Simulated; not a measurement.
# BAs+ (doublet): one geometry, many settings

Aim: run BAs+ (doublet) at one geometry under a spread of methods and options, and see what each costs and gives.

Program: an electronic-structure code, Gaussian basis. Level of theory: the settings change from run to run. These are calculated values, not measurements.

11 further runs of the same task are left out: 6 that didn't finish, 5 set aside as unsound or not needed.

## (1) What is computed

The geometry is a PBE0/def2-TZVP stationary point (not a proven minimum) of the parent state, kept for this charge and spin. No spin-orbit coupling is included. The filled d shell of As may be among the frozen orbitals whatever the setting's name suggests; the logs give the count.

2 atoms, charge 1, spin multiplicity 2.

Atoms are counted from 1 here; the program's logs count them from 0.

Bond lengths: B1–As2 1.968 Å.

## (2) CCSDT on UHF/cc-pVDZ

in.yaml

```yaml
crystal:
  periodic: [false, false, false]
  atoms:
    - {symbol: B, position_ang: [0.000000, 0.000000, 0.000000]}
    - {symbol: As, position_ang: [0.000000, 0.000000, 1.967500]}
basis:
  gaussian: {orbitals: cc-pVDZ}
total_charge: 1
magnetization: {spin_polarized: true, initial_magnetization: 1}
correlation: {method: ccsdt, electrons: outside_noble_gas}
```

The run is started by

```
$ dft run in.yaml --threads 1 --pin off --events-out ev --progress --plain --max-ram 2393MiB
```

The log of the run:

```text
Functional definition: HF
  name "HF"
  cite "Fock, Z. Phys. 61, 126 (1930) doi:10.1007/BF01340294"
  parent pbe
  exchange = exact_x
  correlation = 0
766 factors; integrals over basis functions are off by at most 1.1e-7 eV
mean field evaluation 1: about -61452.1957 eV, gradient 9.4e0 eV
mean field evaluation 2: about -61452.2719 eV, gradient 9.4e0 eV
mean field evaluation 4: about -61453.1493 eV, gradient 1.1e0 eV
mean field evaluation 8: about -61453.2157 eV, gradient 5.7e-1 eV
mean field evaluation 16: about -61454.1071 eV, gradient 2.9e-3 eV
mean field evaluation 32: about -61455.5783 eV, gradient 2.6e-3 eV
mean field evaluation 64: about -61453.1883 eV, gradient 1.0e-1 eV
mean field evaluation 96: about -61453.9995 eV, gradient 1.1e-1 eV
mean field evaluation 128: about -61455.2879 eV, gradient 9.1e-4 eV
mean field evaluation 160: about -61454.4562 eV, gradient 7.8e0 eV
mean field evaluation 192: about -61452.2703 eV, gradient 9.4e0 eV
mean field evaluation 224: about -61448.3126 eV, gradient 1.5e1 eV
mean field evaluation 256: about -61451.4721 eV, gradient 1.3e1 eV
mean field evaluation 288: about -61455.2874 eV, gradient 7.7e-2 eV
mean field evaluation 320: about -61452.4280 eV, gradient 9.5e0 eV
mean field evaluation 352: about -61452.9342 eV, gradient 3.8e-1 eV
mean field evaluation 384: about -61454.0994 eV, gradient 9.7e-1 eV
mean field evaluation 416: about -61454.1069 eV, gradient 3.9e-2 eV
mean field evaluation 448: about -61446.5538 eV, gradient 1.3e1 eV
mean field evaluation 480: about -61447.0872 eV, gradient 1.3e-3 eV
mean field evaluation 512: about -61455.5783 eV, gradient 2.2e-2 eV
mean field evaluation 544: about -61455.2877 eV, gradient 4.7e-2 eV
mean field evaluation 576: about -61454.1440 eV, gradient 5.3e-1 eV
mean field evaluation 608: about -61452.9391 eV, gradient 4.0e-1 eV
mean field evaluation 640: about -61453.1837 eV, gradient 1.4e-2 eV
mean field evaluation 672: about -61453.6955 eV, gradient 2.6e-1 eV
mean field evaluation 704: about -61453.7030 eV, gradient 3.6e-2 eV
mean field evaluation 736: about -61451.3277 eV, gradient 1.3e0 eV
mean field evaluation 768: about -61451.4045 eV, gradient 7.5e-2 eV
mean field evaluation 800: about -61451.6638 eV, gradient 3.6e0 eV
mean field evaluation 832: about -61452.8432 eV, gradient 8.8e0 eV
mean field evaluation 864: about -61455.5783 eV, gradient 2.3e-2 eV
mean field evaluation 896: about -61452.7714 eV, gradient 7.3e0 eV
mean field evaluation 928: about -61455.1180 eV, gradient 2.0e0 eV
mean field evaluation 960: about -61455.5778 eV, gradient 9.8e-2 eV
mean field evaluation 992: about -61454.0589 eV, gradient 7.8e-1 eV
mean field evaluation 1024: about -61452.2421 eV, gradient 8.3e0 eV
mean field evaluation 1056: about -61454.3506 eV, gradient 2.0e0 eV
mean field evaluation 1088: about -61454.7727 eV, gradient 2.8e-3 eV
mean field evaluation 1120: about -61455.2877 eV, gradient 4.7e-2 eV
mean field evaluation 1152: about -61454.1878 eV, gradient 4.5e-1 eV
mean field evaluation 1184: about -61449.3543 eV, gradient 2.0e-3 eV
mean field evaluation 1216: about -61453.3640 eV, gradient 1.6e0 eV
mean field evaluation 1248: about -61451.7378 eV, gradient 6.5e0 eV
mean field evaluation 1280: about -61451.0153 eV, gradient 7.5e0 eV
mean field -61455.57833528 eV, -2258.4508477343 hartree, gradient 2.0e-6 eV, S^2 1.788045; 18 other end points of the search recorded, 0 dependent functions left out
determinant -61455.57833528 eV, -2258.4508477343 hartree, with singles and doubles -61458.92880049 eV, -2258.5739750597 hartree
determinant -61455.28788246 eV, -2258.4401737900 hartree, with singles and doubles -61458.79083222 eV, -2258.5689048193 hartree
determinant -61454.77265273 eV, -2258.4212394469 hartree, with singles and doubles -61458.59569624 eV, -2258.5617337044 hartree
determinant -61454.22753056 eV, -2258.4012065767 hartree, with singles and doubles -61458.10407383 eV, -2258.5436669142 hartree
determinant -61454.10706100 eV, -2258.3967794020 hartree, with singles and doubles -61457.98598784 eV, -2258.5393273340 hartree
determinant -61453.70308808 eV, -2258.3819336710 hartree, with singles and doubles -61457.89026896 eV, -2258.5358097300 hartree
determinant -61453.18374073 eV, -2258.3628480080 hartree, with singles and doubles -61458.08758997 eV, -2258.5430611434 hartree
determinant -61452.94375730 eV, -2258.3540287796 hartree, with singles and doubles -61456.99521796 eV, -2258.5029172127 hartree
determinant -61455.57833528 eV, -2258.4508477343 hartree, with singles and doubles -61458.94518655 eV, -2258.5745772366 hartree
determinant -61455.28788246 eV, -2258.4401737900 hartree, with singles and doubles -61458.81527149 eV, -2258.5698029462 hartree
determinant -61454.77265273 eV, -2258.4212394469 hartree, with singles and doubles -61458.60296774 eV, -2258.5620009272 hartree
15 core orbitals not correlated: weight in the atoms' cores, before any rotation towards them, 1.000 or more for the frozen orbitals, at most 0.000 for the correlated occupied ones
reference -61455.57833528 eV, -2258.4508477343 hartree; 4, 3 occupied and 22, 23 virtual orbitals, 766 factors
second order -2.50720377 eV of doubles, -0.00000000 eV of singles
cycle   1  -3.01075837 eV  change   -5.0e-1 eV  update   8.2e-2
cycle   2  -3.37188854 eV  change   -3.6e-1 eV  update   4.4e-2
cycle   3  -3.48263804 eV  change   -1.1e-1 eV  update   2.8e-2
cycle   4  -3.50750653 eV  change   -2.5e-2 eV  update   1.8e-2
cycle   5  -3.52717760 eV  change   -2.0e-2 eV  update   1.5e-2
cycle   6  -3.54061142 eV  change   -1.3e-2 eV  update   1.4e-2
cycle   7  -3.55635079 eV  change   -1.6e-2 eV  update   1.3e-2
cycle   8  -3.58302920 eV  change   -2.7e-2 eV  update   1.3e-2
cycle   9  -3.64554694 eV  change   -6.3e-2 eV  update   1.3e-2
cycle  10  -3.73710674 eV  change   -9.2e-2 eV  update   1.1e-2
cycle  11  -3.80892035 eV  change   -7.2e-2 eV  update   7.8e-3
cycle  12  -3.81906447 eV  change   -1.0e-2 eV  update   3.7e-3
cycle  13  -3.84970470 eV  change   -3.1e-2 eV  update   2.0e-3
cycle  14  -3.81469130 eV  change    3.5e-2 eV  update   1.5e-3
cycle  15  -3.83338439 eV  change   -1.9e-2 eV  update   2.2e-3
cycle  16  -3.82991931 eV  change    3.5e-3 eV  update   5.5e-4
cycle  17  -3.83493236 eV  change   -5.0e-3 eV  update   7.4e-4
cycle  18  -3.83755837 eV  change   -2.6e-3 eV  update   2.8e-4
cycle  19  -3.83779797 eV  change   -2.4e-4 eV  update   8.4e-5
cycle  20  -3.83786690 eV  change   -6.9e-5 eV  update   4.9e-5
cycle  21  -3.83776954 eV  change    9.7e-5 eV  update   2.9e-5
cycle  22  -3.83775354 eV  change    1.6e-5 eV  update   1.6e-5
cycle  23  -3.83775868 eV  change   -5.1e-6 eV  update   7.0e-6
cycle  24  -3.83775750 eV  change    1.2e-6 eV  update   3.0e-6
cycle  25  -3.83775956 eV  change   -2.1e-6 eV  update   1.7e-6
cycle  26  -3.83776035 eV  change   -7.9e-7 eV  update   8.8e-7
cycle  27  -3.83775995 eV  change    4.0e-7 eV  update   6.0e-7
WARN: the results are in doubt because among natural orbitals full CI differs from the method by +0.718 eV
Total energy: -61459.41609523 eV, -2258.5918828113 hartree
In doubt: among natural orbitals full CI differs from the method by +0.718 eV
```

Wall time 26 s (1 thread of Arm Neoverse N1, shared host).

From the report: ⟨S²⟩ of the determinant 1.788 (pure doublet: 0.75); correlation -3.8378 eV; T1 0.047; largest double amplitude 0.57. The determinant is far from a pure spin state, so its energy mixes those of several spin states (harmless only where they are near-degenerate, as at dissociation). Mind the lines of doubt at the end of the log.

## (3) CCSDT on UHF/6-31G*

in.yaml

```yaml
crystal:
  periodic: [false, false, false]
  atoms:
    - {symbol: B, position_ang: [0.000000, 0.000000, 0.000000]}
    - {symbol: As, position_ang: [0.000000, 0.000000, 1.967500]}
basis:
  gaussian: {orbitals: "6-31G*"}
total_charge: 1
magnetization: {spin_polarized: true, initial_magnetization: 1}
correlation: {method: ccsdt, electrons: outside_noble_gas, diis_vectors: 12}
scf: {lower_state_search: light}
```

The command is unchanged.

The log of the run:

```text
Functional definition: HF
  name "HF"
  cite "Fock, Z. Phys. 61, 126 (1930) doi:10.1007/BF01340294"
  parent pbe
  exchange = exact_x
  correlation = 0
762 factors; integrals over basis functions are off by at most 1.6e-7 eV
mean field evaluation 1: about -61444.6161 eV, gradient 1.2e1 eV
mean field evaluation 2: about -61444.6304 eV, gradient 1.2e1 eV
mean field evaluation 4: about -61445.8965 eV, gradient 1.1e0 eV
mean field evaluation 8: about -61445.9601 eV, gradient 5.3e-1 eV
mean field evaluation 16: about -61446.9208 eV, gradient 6.8e-4 eV
mean field evaluation 32: about -61448.3674 eV, gradient 1.2e-3 eV
mean field evaluation 64: about -61445.9416 eV, gradient 1.1e-1 eV
mean field evaluation 96: about -61446.0867 eV, gradient 1.0e0 eV
mean field evaluation 128: about -61448.0672 eV, gradient 3.2e-3 eV
mean field evaluation 160: about -61447.0163 eV, gradient 4.0e-1 eV
mean field evaluation 192: about -61448.0422 eV, gradient 8.1e-1 eV
mean field evaluation 224: about -61445.6981 eV, gradient 3.4e-1 eV
mean field evaluation 256: about -61437.9547 eV, gradient 1.6e1 eV
mean field evaluation 288: about -61442.6073 eV, gradient 4.3e0 eV
mean field evaluation 320: about -61448.0672 eV, gradient 5.7e-3 eV
mean field evaluation 352: about -61447.0155 eV, gradient 6.8e-4 eV
mean field evaluation 384: about -61440.9120 eV, gradient 1.4e-1 eV
mean field evaluation 416: about -61442.3355 eV, gradient 1.8e-3 eV
mean field evaluation 448: about -61447.0075 eV, gradient 3.9e-1 eV
mean field evaluation 480: about -61445.6995 eV, gradient 7.8e-2 eV
mean field evaluation 512: about -61442.5162 eV, gradient 8.3e0 eV
mean field evaluation 544: about -61448.0672 eV, gradient 1.3e-2 eV
mean field evaluation 576: about -61446.9835 eV, gradient 3.0e-1 eV
mean field evaluation 608: about -61447.0145 eV, gradient 6.8e-2 eV
mean field evaluation 640: about -61445.6998 eV, gradient 2.5e-3 eV
mean field evaluation 672: about -61445.0968 eV, gradient 6.4e-1 eV
mean field evaluation 704: about -61446.5020 eV, gradient 2.3e0 eV
mean field evaluation 736: about -61444.1302 eV, gradient 5.5e-1 eV
mean field evaluation 768: about -61443.1567 eV, gradient 1.2e0 eV
mean field evaluation 800: about -61440.6173 eV, gradient 1.3e1 eV
mean field evaluation 832: about -61443.8615 eV, gradient 6.7e0 eV
mean field evaluation 864: about -61442.1698 eV, gradient 1.3e1 eV
mean field evaluation 896: about -61447.8059 eV, gradient 1.8e0 eV
mean field evaluation 928: about -61446.3948 eV, gradient 5.3e0 eV
mean field evaluation 960: about -61445.5132 eV, gradient 7.5e0 eV
mean field evaluation 992: about -61448.3674 eV, gradient 1.0e-4 eV
mean field evaluation 1024: about -61446.9135 eV, gradient 3.8e-1 eV
mean field evaluation 1056: about -61446.2302 eV, gradient 3.3e0 eV
mean field evaluation 1088: about -61442.1263 eV, gradient 4.8e0 eV
mean field evaluation 1120: about -61447.2832 eV, gradient 1.6e0 eV
mean field evaluation 1152: about -61448.0672 eV, gradient 1.1e-2 eV
mean field evaluation 1184: about -61445.6998 eV, gradient 2.0e-4 eV
mean field evaluation 1216: about -61442.1461 eV, gradient 9.9e-1 eV
mean field evaluation 1248: about -61445.8399 eV, gradient 3.4e0 eV
mean field evaluation 1280: about -61446.3434 eV, gradient 1.7e0 eV
mean field evaluation 1312: about -61442.6588 eV, gradient 1.3e1 eV
mean field evaluation 1344: about -61445.0964 eV, gradient 3.7e-1 eV
mean field -61448.36736730 eV, -2258.1858495488 hartree, gradient 1.8e-6 eV, S^2 1.788668; 20 other end points of the search recorded, 0 dependent functions left out
determinant -61448.36736730 eV, -2258.1858495488 hartree, with singles and doubles -61451.73306848 eV, -2258.3095367861 hartree
determinant -61448.06717021 eV, -2258.1748175094 hartree, with singles and doubles -61451.58423737 eV, -2258.3040673436 hartree
determinant -61447.56550358 eV, -2258.1563816008 hartree, with singles and doubles -61451.39247566 eV, -2258.2970202308 hartree
determinant -61447.01547936 eV, -2258.1361685836 hartree, with singles and doubles -61450.87117910 eV, -2258.2778629354 hartree
determinant -61446.92084624 eV, -2258.1326908805 hartree, with singles and doubles -61450.75312201 eV, -2258.2735244175 hartree
determinant -61445.93585398 eV, -2258.0964930825 hartree, with singles and doubles -61450.87943756 eV, -2258.2781664283 hartree
determinant -61445.69981247 eV, -2258.0878187171 hartree, with singles and doubles -61449.79231737 eV, -2258.2382154982 hartree
determinant -61445.14757609 eV, -2258.0675244045 hartree, with singles and doubles -61448.42073021 eV, -2258.1878105997 hartree
determinant -61448.36736730 eV, -2258.1858495488 hartree, with singles and doubles -61451.74582876 eV, -2258.3100057175 hartree
determinant -61448.06717021 eV, -2258.1748175094 hartree, with singles and doubles -61451.61640960 eV, -2258.3052496513 hartree
determinant -61447.56550358 eV, -2258.1563816008 hartree, with singles and doubles -61451.40051304 eV, -2258.2973155988 hartree
15 core orbitals not correlated: weight in the atoms' cores, before any rotation towards them, 1.000 or more for the frozen orbitals, at most 0.000 for the correlated occupied ones
reference -61448.36736730 eV, -2258.1858495488 hartree; 4, 3 occupied and 31, 32 virtual orbitals, 762 factors
second order -2.53515632 eV of doubles, -0.00000000 eV of singles
cycle   1  -3.01890203 eV  change   -4.8e-1 eV  update   8.1e-2
cycle   2  -3.36712884 eV  change   -3.5e-1 eV  update   4.4e-2
cycle   3  -3.49326715 eV  change   -1.3e-1 eV  update   2.9e-2
cycle   4  -3.51647575 eV  change   -2.3e-2 eV  update   1.9e-2
cycle   5  -3.53868398 eV  change   -2.2e-2 eV  update   1.5e-2
cycle   6  -3.55476466 eV  change   -1.6e-2 eV  update   1.4e-2
cycle   7  -3.57008173 eV  change   -1.5e-2 eV  update   1.4e-2
cycle   8  -3.59924121 eV  change   -2.9e-2 eV  update   1.4e-2
cycle   9  -3.66361272 eV  change   -6.4e-2 eV  update   1.3e-2
cycle  10  -3.75150098 eV  change   -8.8e-2 eV  update   1.2e-2
cycle  11  -3.84765834 eV  change   -9.6e-2 eV  update   8.4e-3
cycle  12  -3.84841329 eV  change   -7.5e-4 eV  update   3.0e-3
cycle  13  -3.87615894 eV  change   -2.8e-2 eV  update   2.0e-3
cycle  14  -3.84297913 eV  change    3.3e-2 eV  update   1.5e-3
cycle  15  -3.85899144 eV  change   -1.6e-2 eV  update   2.0e-3
cycle  16  -3.85742604 eV  change    1.6e-3 eV  update   6.1e-4
cycle  17  -3.85942984 eV  change   -2.0e-3 eV  update   6.8e-4
cycle  18  -3.86248432 eV  change   -3.1e-3 eV  update   4.9e-4
cycle  19  -3.86387183 eV  change   -1.4e-3 eV  update   2.0e-4
cycle  20  -3.86461595 eV  change   -7.4e-4 eV  update   5.8e-5
cycle  21  -3.86448167 eV  change    1.3e-4 eV  update   3.1e-5
cycle  22  -3.86439660 eV  change    8.5e-5 eV  update   1.2e-5
cycle  23  -3.86437072 eV  change    2.6e-5 eV  update   3.5e-6
cycle  24  -3.86436861 eV  change    2.1e-6 eV  update   1.4e-6
cycle  25  -3.86436433 eV  change    4.3e-6 eV  update   8.1e-7
cycle  26  -3.86436609 eV  change   -1.8e-6 eV  update   3.8e-7
cycle  27  -3.86436620 eV  change   -1.1e-7 eV  update   2.1e-7
WARN: the results are in doubt because among natural orbitals full CI differs from the method by +0.747 eV
Total energy: -61452.23173350 eV, -2258.3278623873 hartree
In doubt: among natural orbitals full CI differs from the method by +0.747 eV
```

Run time: 43 s. Hardware: 1 thread of Arm Neoverse N1, shared host.

From the report: ⟨S²⟩ of the determinant 1.789 (pure doublet: 0.75); correlation -3.8644 eV; T1 0.048; largest double amplitude 0.57. The determinant is far from a pure spin state, so its energy mixes those of several spin states (harmless only where they are near-degenerate, as at dissociation). Mind the lines of doubt at the end of the log.

## (4) NEVPT2(1,8)/cc-pVDZ

in.yaml

```yaml
crystal:
  periodic: [false, false, false]
  atoms:
    - {symbol: B, position_ang: [0.000000, 0.000000, 0.000000]}
    - {symbol: As, position_ang: [0.000000, 0.000000, 1.967500]}
basis:
  gaussian: {orbitals: cc-pVDZ}
total_charge: 1
magnetization: {spin_polarized: false, initial_magnetization: 1}
correlation: {method: sc_nevpt2, electrons: all, active_space: {window: {electrons: 1, orbitals: 8}}}
```

Launched as before.

The log of the run:

```text
Functional definition: HF
  name "HF"
  cite "Fock, Z. Phys. 61, 126 (1930) doi:10.1007/BF01340294"
  parent pbe
  exchange = exact_x
  correlation = 0
462 factors; integrals over basis functions are off by at most 9.0e-4 eV
mean field evaluation 1: about -61452.2776 eV, gradient 1.2e1 eV
mean field evaluation 2: about -61452.3115 eV, gradient 1.2e1 eV
mean field evaluation 4: about -61453.0733 eV, gradient 1.2e0 eV
mean field evaluation 8: about -61453.1170 eV, gradient 1.7e-1 eV
mean field evaluation 16: about -61453.1195 eV, gradient 1.2e-2 eV
mean field evaluation 32: about -61453.2955 eV, gradient 2.1e-1 eV
mean field evaluation 64: about -61454.0742 eV, gradient 1.8e-6 eV
mean field evaluation 96: about -61452.2395 eV, gradient 1.1e1 eV
mean field evaluation 128: about -61452.8505 eV, gradient 4.4e-4 eV
mean field evaluation 160: about -61452.2395 eV, gradient 1.1e1 eV
mean field evaluation 192: about -61452.8505 eV, gradient 8.1e-2 eV
mean field evaluation 224: about -61453.1193 eV, gradient 7.0e-2 eV
mean field -61454.07421845 eV, -2258.3955724605 hartree, gradient 1.8e-6 eV, S^2 0.750000; 14 other end points of the search recorded, 0 dependent functions left out
reference -61454.07421845 eV, -2258.3955724605 hartree; 19, 18 occupied and 22, 23 virtual orbitals, 462 factors
state -61454.07421845 eV, -2258.3955724605 hartree
state -61454.07421845 eV, -2258.3955724605 hartree; corrected -61457.73685309 eV, -2258.5301718008 hartree
state -61453.29579286 eV, -2258.3669658475 hartree
state -61453.29579286 eV, -2258.3669658475 hartree; corrected -61457.45228724 eV, -2258.5197141987 hartree
state -61454.07421845 eV, -2258.3955724605 hartree; corrected -61457.73685309 eV, -2258.5301718008 hartree
WARN: 7 active orbitals are nearly empty or full. The corrections depend on them more than the energy does, and are more stable in an active space without them
Total energy: -61457.73685309 eV, -2258.5301718008 hartree
```

It took 17 s on 1 thread of Arm Neoverse N1, shared host.

From the report: 4 determinants; active occupations 1.00, 0.00, 0.00, 0.00, 0.00, 0.00, 0.00, 0.00. 

## (5) MP2 on UHF/cc-pVDZ

in.yaml

```yaml
crystal:
  periodic: [false, false, false]
  atoms:
    - {symbol: B, position_ang: [0.000000, 0.000000, 0.000000]}
    - {symbol: As, position_ang: [0.000000, 0.000000, 1.967500]}
basis:
  gaussian: {orbitals: cc-pVDZ}
total_charge: 1
magnetization: {spin_polarized: true, initial_magnetization: 1}
correlation: {method: mp2, electrons: outside_noble_gas}
```

Launched as before.

The log of the run:

```text
Functional definition: HF
  name "HF"
  cite "Fock, Z. Phys. 61, 126 (1930) doi:10.1007/BF01340294"
  parent pbe
  exchange = exact_x
  correlation = 0
462 factors; integrals over basis functions are off by at most 9.0e-4 eV
mean field evaluation 1: about -61452.2448 eV, gradient 9.4e0 eV
mean field evaluation 2: about -61452.2785 eV, gradient 9.4e0 eV
mean field evaluation 4: about -61453.1492 eV, gradient 1.1e0 eV
mean field evaluation 8: about -61453.2157 eV, gradient 5.7e-1 eV
mean field evaluation 16: about -61454.1070 eV, gradient 3.7e-3 eV
mean field evaluation 32: about -61454.0125 eV, gradient 6.3e-1 eV
mean field evaluation 64: about -61454.8535 eV, gradient 7.1e0 eV
mean field evaluation 96: about -61450.2051 eV, gradient 1.6e1 eV
mean field evaluation 128: about -61455.3490 eV, gradient 1.5e0 eV
mean field evaluation 160: about -61452.3888 eV, gradient 6.8e0 eV
mean field evaluation 192: about -61453.2007 eV, gradient 5.0e-1 eV
mean field -61455.57829594 eV, -2258.4508462886 hartree, gradient 2.3e-6 eV, S^2 1.788045; 16 other end points of the search recorded, 0 dependent functions left out
15 core orbitals not correlated: weight in the atoms' cores, before any rotation towards them, 1.000 or more for the frozen orbitals, at most 0.000 for the correlated occupied ones
reference -61455.57829594 eV, -2258.4508462886 hartree; 4, 3 occupied and 22, 23 virtual orbitals, 462 factors
second order -2.50720555 eV of doubles, -0.00000000 eV of singles
Total energy: -61458.08550149 eV, -2258.5429843930 hartree
```

Run time: 4.4 s. Hardware: 1 thread of Arm Neoverse N1, shared host.

From the report: ⟨S²⟩ of the determinant 1.788 (pure doublet: 0.75). The determinant is far from a pure spin state, so its energy mixes those of several spin states (harmless only where they are near-degenerate, as at dissociation).

(Part 1 of 2 ends here.)
